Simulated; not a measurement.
# Ca3SbAs: scans of the energy surface

The task, for Ca3SbAs: relax the cell, break the symmetry and see whether a relaxation comes back and disturb the structure and relax it again.

Computed with an electronic-structure code (DFT PBEsol, scalar-relativistic, plane waves, PAW, unless a step's input says otherwise).

## Step 1: Starting point

It takes space group Pm-3m (No. 221, cubic). The conventional cell has a = 5.490 Å, b = 5.490 Å, c = 5.490 Å, α = 90.00°, β = 90.00°, γ = 90.00°. Ca (site symmetry 4/mmm) has 2 As at 2.75 Å as nearest neighbours. Sb (site symmetry m-3m) has 12 Ca at 3.88 Å as nearest neighbours. As (site symmetry m-3m) has 6 Ca at 2.75 Å as nearest neighbours.

Structure file:

```
Ca Sb As
1.0
     5.49000    0.00000    0.00000
     0.00000    5.49000    0.00000
     0.00000    0.00000    5.49000
Ca Sb As
3 1 1
Cartesian
  0.0000 2.7450 2.7450
  2.7450 0.0000 2.7450
  2.7450 2.7450 0.0000
  0.0000 0.0000 0.0000
  2.7450 2.7450 2.7450
```

Source of the structure: the Materials Project (structure only).

## Step 2: Quick check of gap, pressure and forces

input.yaml

```yaml
crystal:
  lattice:
    - [5.49, 0.0, 0.0]
    - [0.0, 5.49, 0.0]
    - [0.0, 0.0, 5.49]
  atoms:
    - { symbol: Ca, position: [0.0, 0.5, 0.5] }
    - { symbol: Ca, position: [0.5, 0.0, 0.5] }
    - { symbol: Ca, position: [0.5, 0.5, 0.0] }
    - { symbol: Sb, position: [0.0, 0.0, 0.0] }
    - { symbol: As, position: [0.5, 0.5, 0.5] }
basis:
  ecutwfc: 420
kpoints:
  mp_grid: { grid: [4, 4, 4] }
hamiltonian:
  xc: pbesol
scf:
  occupations: { method: gaussian, width: 0.1 }
output:
  forces: true
  stress: true
  eigenvalues: true
```

The run is started by

```console
$ dft run input.yaml --threads 1 --pin off --max-ram 2560MiB --backend cpu --events-out ev --progress --plain --runs-dir out
```

The program printed, shortened:

```text
Warning: RAYON_NUM_THREADS=1 ignored (pool sized by the plan → 1); use --threads N
[...]
Pseudopotentials: kind: paw
Pseudopotential: Ca, paw, valence charge 10, recommended cutoff 420 eV (normal), Ca.paw
Pseudopotential: Sb, paw, valence charge 15, recommended cutoff 420 eV (normal), Sb.paw
Pseudopotential: As, paw, valence charge 15, recommended cutoff 420 eV (normal), As.paw
Functional definition: PBEsol
[...]
Crystal: 5 atoms, lattice volume = 165.469 Å³
Basis set: ecut = 420 eV, 3239 PW (Γ), exchange–correlation on 80×80×80 points (8 copies of the dense FFT grid, shifted against one another)
Bands: 36, of which v1, the nominal top of the filled ones, is band 30 counted from 1 (29 counted from 0)
[...]
SCF converged after 7 iterations
Free energy (F): -16606.876337 eV
[...]
E sigma→0 (E₀):  -16606.876230 eV
Entropy (-TS):   -0.000214 eV (-0.043 meV/atom)
Fermi energy:    6.637336 eV
[...]
--- Forces (eV/Å), atoms counted from 1 ---
  atom   1  Ca     0.00000000     0.00000000     0.00000000
  atom   2  Ca     0.00000000    -0.00000000    -0.00000000
  atom   3  Ca    -0.00000000     0.00000000    -0.00000000
  atom   4  Sb    -0.00000000     0.00000000     0.00000000
  atom   5  As     0.00000000     0.00000000     0.00000000
[...]
--- Stress (GPa, compression-positive) ---
       -1.427005       0.000000       0.000000
       -0.000000      -1.427005       0.000000
        0.000000       0.000000      -1.427005
  P = ⅓ Tr σ = -1.4270 GPa (-14.270 kbar)
--- Band table (eV; the first three rows and the last of 10) ---
[...]
```

Run time: 4.5 s. Hardware: 1 thread of Arm Neoverse V1, shared host; peak memory 0.4 GiB.

From the probe: pressure -1.4 GPa, largest force 0.00 eV/Å, gap on this mesh 0.32 eV. By this gap the next run takes a mesh of 8×8×8 and a smearing of 0.02 eV.

## Step 3: Full relaxation

input.yaml: that of step 2 with these lines changed.

```diff
@@ -14,3 +14,3 @@
 kpoints:
-  mp_grid: { grid: [4, 4, 4] }
+  mp_grid: { grid: [8, 8, 8] }
 hamiltonian:
@@ -18,3 +18,3 @@
 scf:
-  occupations: { method: gaussian, width: 0.1 }
+  occupations: { method: gaussian, width: 0.02 }
 output:
@@ -23 +23,10 @@
   eigenvalues: true
+  write_density: true
+  write_potential: true
+  elf: true
+  volumetric_format: npy
+relax:
+  adjacent_minimum: "off"
+  f_tol: 0.005
+  max_steps: 80
+  cell: { stress_tol: 0.05 }
```

The run is started by

```console
$ dft run input.yaml --threads 1 --pin off --max-ram 2560MiB --backend cpu --events-out ev --progress --plain --runs-dir out
```

The program printed:

```text
Warning: RAYON_NUM_THREADS=1 ignored (pool sized by the plan → 1); use --threads N
Engine: dft, aarch64-unknown-linux-gnu
[... 5 set-up lines as earlier in the session ...]
  exchange = pbesol_x
  correlation = pbesol_c
Crystal: 5 atoms, lattice volume = 165.469 Å³
Basis set: ecut = 420 eV, 3239 PW (Γ), exchange–correlation on 80×80×80 points (8 copies of the dense FFT grid, shifted against one another)
Bands: 36, of which v1, the nominal top of the filled ones, is band 30 counted from 1 (29 counted from 0)
Symmetry: 48 space group operations
Space group: Pm-3m (ITA 221), of the structure as read, at distance tolerance 5.5e-5 Å
k-points: 35 of 512
Non-local potential: Ca, projectors of the file, l = 0: 3, l = 1: 2, l = 2: 2
Non-local potential: Sb, projectors of the file, l = 0: 2, l = 1: 2, l = 2: 2, l = 3: 2
Non-local potential: As, projectors of the file, l = 0: 2, l = 1: 2, l = 2: 3, l = 3: 1
PAW form: soft (Blöchl's): semilocal exchange-correlation on the pseudo side does not see the compensation charge
PAW frozen core: Ca, regenerated for the run's functional, and the local potential with it (the file was generated under x = pbe(κ = 0.804, μ = 0.2195149727645171), c = pbe(β = 0.06672455060314922))
PAW frozen core: Sb, regenerated for the run's functional, and the local potential with it (the file was generated under x = pbe(κ = 0.804, μ = 0.2195149727645171), c = pbe(β = 0.06672455060314922))
PAW frozen core: As, regenerated for the run's functional, and the local potential with it (the file was generated under x = pbe(κ = 0.804, μ = 0.2195149727645171), c = pbe(β = 0.06672455060314922))
PAW one-centre angular grid: Ca, 110 points (default); XC on 64 Gauss nodes
PAW one-centre angular grid: Sb, 590 points (default); XC on 64 Gauss nodes
PAW one-centre angular grid: As, 590 points (default); XC on 64 Gauss nodes
Initial density: superposition of atomic densities (neutral atoms: chi_scale 0, normalization atom), corrected by the library's trained network
Initial wavefunctions: pseudopotential atomic-orbital guess
Functional: x = pbesol(κ = 0.804, μ = 0.12345679012345678), c = pbesol(β = 0.046)
SCF iter   1: F=—  HF=-16606.894312 eV  |F-HF|=—  |Δ(HF+E_count)|=         —  Δρ=2.39e-3  dr2=1.06e-2  ethr=1.77e-3  ⟨swp⟩=12.1  Hψ=6780  notcnv=0
preconditioner: auto → Resta (q_TF=auto, 2.304 Å⁻¹)  ε∞=5.2  [insulator: Δε(μ)=0.317 eV  Ē_g=5.609 eV  σ=0.020 eV  W_gap=1.00  n_scr=32 (ndim 8)  ℏωp=11.5 eV  f_vac=0.000  D(μ)=0.00/eV (n_scr^D=0)  ε∞_Penn≈5.2]
SCF iter   2: F=—  HF=-16606.892998 eV  |F-HF|=—  |Δ(HF+E_count)|=   1.31e-3  Δρ=1.23e-3  dr2=3.26e-3  ethr=1.77e-5  ⟨swp⟩=3.4  Hψ=2743  notcnv=0  defer=61
SCF iter   3: F=—  HF=-16606.892618 eV  |F-HF|=—  |Δ(HF+E_count)|=   3.80e-4  Δρ=3.24e-4  dr2=2.14e-4  ethr=5.43e-6  ⟨swp⟩=3.0  Hψ=2393  notcnv=0  defer=61
SCF iter   4: F=—  HF=-16606.892630 eV  |F-HF|=—  |Δ(HF+E_count)|=   1.26e-5  Δρ=1.28e-4  dr2=2.84e-5  ethr=3.56e-7  ⟨swp⟩=2.0  Hψ=2127  notcnv=0  defer=61
SCF iter   5: F=—  HF=-16606.892679 eV  |F-HF|=—  |Δ(HF+E_count)|=   4.84e-5  Δρ=3.68e-5  dr2=3.02e-6  ethr=4.73e-8  ⟨swp⟩=2.0  Hψ=2123  notcnv=0  defer=61
SCF iter   6: F=—  HF=-16606.892680 eV  |F-HF|=—  |Δ(HF+E_count)|=   7.41e-7  Δρ=1.18e-5  dr2=2.56e-7  ethr=5.03e-9  ⟨swp⟩=2.0  Hψ=2144  notcnv=0  defer=61
SCF iter   7: F=-16606.892679 eV  HF=-16606.892680 eV  |F-HF|=6.41e-9  |Δ(HF+E_count)|=   3.89e-9  Δρ=3.50e-6  dr2=3.78e-8  ethr=1.67e-10  ⟨swp⟩=14.4  Hψ=9037  notcnv=0
SCF 1 converged in 7 iterations: F = -16606.892679 eV  dr2 = 3.78e-8
relax step   1: F+E_penalty+E_count = -16606.89267950 eV  Δ(F+E_penalty+E_count) = +0.000e0 eV  max|allowed force component| = 2.171e-28 eV/Å  Δτ_max = 0.0000 Å  P = -1.429 GPa  Ω = 165.469 Å³  (7 SCF iters, dr2 threshold 1.00e-7 eV, accepted)
Crystal: 5 atoms, lattice volume = 159.636 Å³
Basis set: ecut = 420 eV, 3119 PW (Γ), exchange–correlation on 80×80×80 points (8 copies of the dense FFT grid, shifted against one another)
Initial density: handed on by an earlier stage of this run
Initial wavefunctions: those handed on with the density
iter 1 solved again at ethr=3.27e-5 eV; its pass at ethr=3.10e-3 eV (dr2=1.96e-2 eV) is discarded
SCF iter   1: F=—  HF=-16606.929172 eV  |F-HF|=—  |Δ(HF+E_count)|=         —  Δρ=1.69e-3  dr2=2.04e-2  ethr=3.27e-5  ⟨swp⟩=2.2  Hψ=7071  notcnv=0
preconditioner: auto → Resta (q_TF=auto, 2.318 Å⁻¹)  ε∞=5.3  [insulator: Δε(μ)=0.390 eV  Ē_g=5.671 eV  σ=0.020 eV  W_gap=1.00  n_scr=32 (ndim 8)  ℏωp=11.8 eV  f_vac=0.000  D(μ)=0.00/eV (n_scr^D=0)  ε∞_Penn≈5.3]
SCF iter   2: F=—  HF=-16606.924107 eV  |F-HF|=—  |Δ(HF+E_count)|=   5.06e-3  Δρ=8.05e-4  dr2=4.09e-3  ethr=3.27e-5  ⟨swp⟩=2.9  Hψ=1658  notcnv=0
SCF iter   3: F=—  HF=-16606.922980 eV  |F-HF|=—  |Δ(HF+E_count)|=   1.13e-3  Δρ=3.00e-4  dr2=3.09e-4  ethr=6.81e-6  ⟨swp⟩=2.0  Hψ=1613  notcnv=0
SCF iter   4: F=—  HF=-16606.922970 eV  |F-HF|=—  |Δ(HF+E_count)|=   1.03e-5  Δρ=8.32e-5  dr2=2.10e-5  ethr=5.14e-7  ⟨swp⟩=2.1  Hψ=2199  notcnv=0
SCF iter   5: F=—  HF=-16606.922963 eV  |F-HF|=—  |Δ(HF+E_count)|=   6.98e-6  Δρ=3.02e-5  dr2=2.47e-6  ethr=3.49e-8  ⟨swp⟩=2.0  Hψ=2205  notcnv=0
SCF iter   6: F=-16606.922961 eV  HF=-16606.922961 eV  |F-HF|=1.26e-7  |Δ(HF+E_count)|=   2.03e-6  Δρ=1.43e-5  dr2=3.56e-7  ethr=8.33e-10  ⟨swp⟩=12.2  Hψ=11532  notcnv=0
SCF 2 converged in 6 iterations: F = -16606.922961 eV  dr2 = 3.56e-7
relax step   2: F+E_penalty+E_count = -16606.92296083 eV  Δ(F+E_penalty+E_count) = -3.028e-2 eV  max|allowed force component| = 6.357e-30 eV/Å  Δτ_max = 0.0000 Å  P = -0.178 GPa  Ω = 159.636 Å³  energy of the carried Pulay correction = +3.394e-4 eV  (6 SCF iters, dr2 threshold 5.00e-7 eV, accepted)
Crystal: 5 atoms, lattice volume = 158.838 Å³
Basis set: ecut = 420 eV, 3071 PW (Γ), exchange–correlation on 80×80×80 points (8 copies of the dense FFT grid, shifted against one another)
iter 1 solved again at ethr=5.96e-7 eV; its pass at ethr=3.10e-3 eV (dr2=3.58e-4 eV) is discarded
SCF iter   1: F=—  HF=-16606.923519 eV  |F-HF|=—  |Δ(HF+E_count)|=         —  Δρ=2.44e-4  dr2=4.27e-4  ethr=5.96e-7  ⟨swp⟩=2.1  Hψ=6950  notcnv=0
preconditioner: auto → Resta (q_TF=auto, 2.320 Å⁻¹)  ε∞=5.3  [insulator: Δε(μ)=0.430 eV  Ē_g=5.702 eV  σ=0.020 eV  W_gap=1.00  n_scr=26 (ndim 8)  ℏωp=11.8 eV  f_vac=0.000  D(μ)=0.00/eV (n_scr^D=0)  ε∞_Penn≈5.3]
SCF iter   2: F=—  HF=-16606.923414 eV  |F-HF|=—  |Δ(HF+E_count)|=   1.06e-4  Δρ=1.13e-4  dr2=8.17e-5  ethr=5.96e-7  ⟨swp⟩=2.0  Hψ=1391  notcnv=0
SCF iter   3: F=—  HF=-16606.923428 eV  |F-HF|=—  |Δ(HF+E_count)|=   1.38e-5  Δρ=4.30e-5  dr2=6.95e-6  ethr=1.36e-7  ⟨swp⟩=2.0  Hψ=1400  notcnv=0
SCF iter   4: F=—  HF=-16606.923426 eV  |F-HF|=—  |Δ(HF+E_count)|=   1.38e-6  Δρ=1.44e-5  dr2=6.41e-7  ethr=1.16e-8  ⟨swp⟩=2.0  Hψ=2204  notcnv=0
SCF iter   5: F=—  HF=-16606.923426 eV  |F-HF|=—  |Δ(HF+E_count)|=   1.77e-7  Δρ=4.66e-6  dr2=5.62e-8  ethr=1.33e-10  ⟨swp⟩=11.3  Hψ=9467  notcnv=0
SCF iter   6: F=-16606.923426 eV  HF=-16606.923426 eV  |F-HF|=2.75e-9  |Δ(HF+E_count)|=   4.67e-8  Δρ=2.17e-6  dr2=7.70e-9  ethr=9.37e-11  ⟨swp⟩=8.6  Hψ=7807  notcnv=0
SCF 3 converged in 6 iterations: F = -16606.923426 eV  dr2 = 7.70e-9
relax step   3: F+E_penalty+E_count = -16606.92342609 eV  Δ(F+E_penalty+E_count) = -4.653e-4 eV  max|allowed force component| = 3.405e-29 eV/Å  Δτ_max = 0.0000 Å  P = +0.011 GPa  Ω = 158.838 Å³  energy of the carried Pulay correction = +3.868e-4 eV  (6 SCF iters, dr2 threshold 7.96e-8 eV, accepted)
Initial wavefunctions: pseudopotential atomic-orbital guess (no wavefunctions were taken with the density)
iter 1 solved again at ethr=1.76e-7 eV; its pass at ethr=3.10e-3 eV (dr2=1.06e-4 eV) is discarded
SCF iter   1: F=—  HF=-16606.923003 eV  |F-HF|=—  |Δ(HF+E_count)|=         —  Δρ=2.25e-5  dr2=1.20e-7  ethr=1.76e-7  ⟨swp⟩=3.4  Hψ=10195  notcnv=0
preconditioner: auto → Resta (q_TF=auto, 2.320 Å⁻¹)  ε∞=5.3  [insulator: Δε(μ)=0.434 eV  Ē_g=5.706 eV  σ=0.020 eV  W_gap=1.00  n_scr=26 (ndim 8)  ℏωp=11.8 eV  f_vac=0.000  D(μ)=0.00/eV (n_scr^D=0)  ε∞_Penn≈5.3]
SCF iter   2: F=—  HF=-16606.923040 eV  |F-HF|=—  |Δ(HF+E_count)|=   3.71e-5  Δρ=1.22e-5  dr2=5.04e-8  ethr=1.99e-10  ⟨swp⟩=2.9  Hψ=2482  notcnv=0
SCF iter   3: F=—  HF=-16606.923040 eV  |F-HF|=—  |Δ(HF+E_count)|=   3.94e-8  Δρ=3.99e-6  dr2=5.32e-9  ethr=8.40e-11  ⟨swp⟩=2.0  Hψ=1517  notcnv=0
SCF iter   4: F=—  HF=-16606.923041 eV  |F-HF|=—  |Δ(HF+E_count)|=   3.97e-9  Δρ=5.01e-7  dr2=3.10e-10  ethr=8.86e-12  ⟨swp⟩=2.0  Hψ=2205  notcnv=0
SCF iter   5: F=-16606.923041 eV  HF=-16606.923041 eV  |F-HF|=3.64e-12  |Δ(HF+E_count)|=  1.82e-11  Δρ=1.05e-7  dr2=3.03e-11  ethr=1.00e-12  ⟨swp⟩=6.9  Hψ=6016  notcnv=0
SCF 4 converged in 5 iterations: F = -16606.923041 eV  dr2 = 3.03e-11
relax step   4: F+E_penalty+E_count = -16606.92304050 eV  Δ(F+E_penalty+E_count) = +3.856e-4 eV  max|allowed force component| = 2.614e-29 eV/Å  Δτ_max = 0.0000 Å  P = +0.011 GPa  Ω = 158.838 Å³  stress off target by 1.13e-2 GPa  SCF on the basis re-selected at this cell (its energy is not comparable with the rows above)  (5 SCF iters)
basis re-selected at this cell: Δ(F+E_penalty+E_count) = +3.856e-4 eV, ΔP = -0.000 GPa vs the last step (what re-selecting the basis moved, of the pressure what is left beyond the Pulay correction that the steps carried, after the strain that the cell walked since its last selection, with what the two solves' SCF thresholds leave and, on support functions, any second-order correction that the steps lacked; it is no measure of the basis error at this ecutwfc). This SCF's stress stands 1.13e-2 GPa from its target on what of the cell is left free (relax.cell.stress_tol is 5.00e-2 GPa) and its largest allowed force component is 2.61e-29 eV/Å (relax.f_tol is 5.00e-3 eV/Å): within both
SCF converged after 5 iterations
Free energy (F): -16606.923041 eV
Harris-Foulkes:  -16606.923041 eV  (|F-HF|=3.64e-12)
Internal energy: -16606.923041 eV  (E = F + TS)
E sigma→0 (E₀):  -16606.923041 eV
Fermi energy:    7.074525 eV
--- Per-component energies (eV) ---
  E_band       = -918.095650
  E_kinetic    = 1146.187966
  E_local      = -6455.106466  (includes V_loc(G=0)·N_el)
  E_nonlocal   = -110.367692
  E_hartree    = 2823.699896
  E_xc         = -624.066594
  E_vxc        = -687.396786  (∫ρ·V_xc dr)
  E_paw        = -8803.711448  (= ΣΔE_a)
  E_vpaw       = -458.812327  (= ΣTr[D̂ρ^β])
  E_aug_tail   = -0.000011  (compensation charges beyond the density's cutoff)
  E_ewald      = -4585.213360
  E_core_change = 1.654669  (= ΣΔE_core)
  E_smearing   = -0.000000  (= −TS)
  E_closure    = 0.000000  (closes the sum)
  Σ components = -16606.923041   (vs F -16606.923041, Δ=0.00e0)
--- Forces (eV/Å), atoms counted from 1 ---
  atom   1  Ca     0.00000000     0.00000000     0.00000000
  atom   2  Ca     0.00000000     0.00000000     0.00000000
  atom   3  Ca     0.00000000     0.00000000     0.00000000
  atom   4  Sb    -0.00000000     0.00000000    -0.00000000
  atom   5  As     0.00000000    -0.00000000     0.00000000
  max |Σ_I F_I| component: 6.73e-29 eV/Å
--- Stress (GPa, compression-positive) ---
        0.011276       0.000000       0.000000
        0.000000       0.011276      -0.000000
        0.000000      -0.000000       0.011276
  P = ⅓ Tr σ = 0.0113 GPa (0.113 kbar)
--- Band table (eV; the first three rows and the last of 35) ---
  k-point 0: bands = ["-34.2387", "-34.2180", "-34.2180", "-27.5992", "-27.5992", "-27.5818", "-27.5818", "-27.5818", "-21.0448", "-21.0448", "-21.0448", "-21.0434", "-21.0434", "-15.4210", "-15.4210", "-15.4210", "-15.3465", "-15.3465", "-15.3465", "-15.2772", "-15.2772", "-15.2772", "-3.8091", "-1.3387", "4.9688", "4.9688", "4.9688", "6.8570", "6.8570", "6.8570", "7.2911", "7.4278", "7.4278", "7.8303", "7.8303", "7.8303"]
  k-point 1: bands = ["-34.2380", "-34.2186", "-34.2180", "-27.5996", "-27.5992", "-27.5818", "-27.5818", "-27.5818", "-21.0448", "-21.0448", "-21.0448", "-21.0434", "-21.0434", "-15.4179", "-15.4179", "-15.4167", "-15.3473", "-15.3473", "-15.3468", "-15.2835", "-15.2794", "-15.2794", "-3.7660", "-1.3268", "4.7566", "4.9800", "4.9800", "6.1346", "6.6109", "6.6109", "7.5145", "7.5424", "7.8662", "8.0838", "8.1524", "8.1524"]
  k-point 2: bands = ["-34.2360", "-34.2203", "-34.2180", "-27.6005", "-27.5992", "-27.5818", "-27.5818", "-27.5818", "-21.0448", "-21.0448", "-21.0448", "-21.0434", "-21.0433", "-15.4097", "-15.4097", "-15.4042", "-15.3498", "-15.3498", "-15.3473", "-15.3007", "-15.2848", "-15.2848", "-3.6575", "-1.2998", "4.3617", "5.0135", "5.0135", "5.3151", "6.2360", "6.2360", "7.7587", "7.8716", "7.9619", "8.7290", "8.7290", "8.9577"]
  k-point 34: bands = ["-34.2240", "-34.2240", "-34.2240", "-27.6032", "-27.6032", "-27.5818", "-27.5818", "-27.5818", "-21.0448", "-21.0448", "-21.0448", "-21.0432", "-21.0432", "-15.5267", "-15.4103", "-15.4103", "-15.4103", "-15.3058", "-15.3058", "-15.3058", "-15.2438", "-15.2438", "-2.8707", "-1.1152", "3.5728", "3.5728", "3.5728", "5.1539", "5.1539", "5.1539", "8.7493", "8.7493", "8.7493", "9.4680", "9.6083", "9.6083"]
--- Relaxed structure (3 steps of the walk, 3 accepted, 1 SCFs on fresh bases) ---
  F+E_penalty+E_count = -16606.92304050 eV   max|allowed force component| = 2.614e-29 eV/Å   (the final SCF, on the basis selected at the relaxed cell)
  cell:  # Å, volume = 158.8376 Å³
    - [5.41565669764444, 3.851859888774471e-34, -1.925929944387236e-34]
    - [3.851859888774471e-34, 5.41565669764444, 0.0]
    - [-1.925929944387236e-34, 0.0, 5.41565669764444]
  atoms:
    - { symbol: Ca, position: [-1.2278241904037333e-35, 0.49999999999999994, 0.49999999999999994] }
    - { symbol: Ca, position: [0.49999999999999994, 9.647190067503475e-35, 0.49999999999999994] }
    - { symbol: Ca, position: [0.49999999999999994, 0.49999999999999994, 8.06855896555747e-35] }
    - { symbol: Sb, position: [-1.2044370629782755e-34, -4.255554225782129e-48, -1.2862920090021158e-35] }
    - { symbol: As, position: [0.49999999999999994, 0.49999999999999994, 0.49999999999999994] }
```

Run time: 60 s. Hardware: 1 thread of Arm Neoverse V1, shared host; peak memory 0.5 GiB.

Step by step:

```
step  energy from step 1 (eV/cell)  largest force component (eV/Å)  pressure (GPa)  volume (Å³)
   1                        0.0000                          0.0000           -1.43       165.47
   2                       -0.0303                          0.0000           -0.18       159.64
   3                       -0.0307                          0.0000            0.01       158.84
   4                       -0.0304                          0.0000            0.01       158.84
```

Step 1 is the start. Step 4 repeats the geometry before it on a plane-wave basis chosen anew for that cell, so its energy need not be comparable with the rows above.

|  | before | after | change |
| --- | --- | --- | --- |
| a (Å) | 5.490 | 5.416 | -1.4 % |
| b (Å) | 5.490 | 5.416 | -1.4 % |
| c (Å) | 5.490 | 5.416 | -1.4 % |
| volume (Å³/atom) | 33.09 | 31.77 | -4.0 % |
| shortest distance (Å) | 2.745 | 2.708 | -1.4 % |
| space group (0.01 Å) | Pm-3m | Pm-3m | same |

The run keeps the 48 symmetry operations of the start, so it could not have lowered the symmetry.

Density in a lattice plane of the grid's cell (edges 5.42 and 5.42 Å, at 0.500 of the third edge), which holds Ca and As.

Ten even steps from ' ' (0.03 e/Å³) to '@' (33.84 e/Å³):
```
                    ..........                  
                                                
                                                
                                                
                                                
                                                
                                                
                      ......                    
......              ..==++==..              ....
::....              ::**@@**::              ....
......              ..==++==..              ....
                      ......                    
                                                
                                                
                                                
                                                
                                                
                                                
                    ..........                  
                    ....::....                  
```
Columns run along the first of these edges and rows up along the second, over one cell in 24 and 20 even steps from the bottom left corner. Atoms in the plane (fractional): Ca at (1.00, 0.50), Ca at (0.50, 0.00), As at (0.50, 0.50).

ELF in the same plane.

Ten even steps from '0' (0.02) to '9' (0.85):
```
111100016999999961000111
111000003799999730000011
000000000257775200000000
000000111111211111100000
000001344444444444310000
321001478887778887410012
886201488887778888410268
999621488765456788412699
999841478742124787414899
899951477631213677415999
999841478742124787414899
999621488765456788412699
886201488887778888410268
321001478887778887410012
000001344444444444310000
000000111111211111100000
000000000257775200000000
111000003799999730000011
111100016999999961000111
111100027999899972000111
```
Columns run along the first of these edges and rows up along the second, over one cell in 24 and 20 even steps from the bottom left corner. Atoms in the plane (fractional): Ca at (1.00, 0.50), Ca at (0.50, 0.00), As at (0.50, 0.50).

Both are smooth fields of the valence electrons: close to the nuclei they are not physical.

The highest ELF values outside the cores: 0.76 beside As, off the lines to its neighbours, 1.2 Å from As; 0.68 beside Sb, off the lines to its neighbours, 1.5 Å from Sb.

(Part 1 of 3 ends here.)
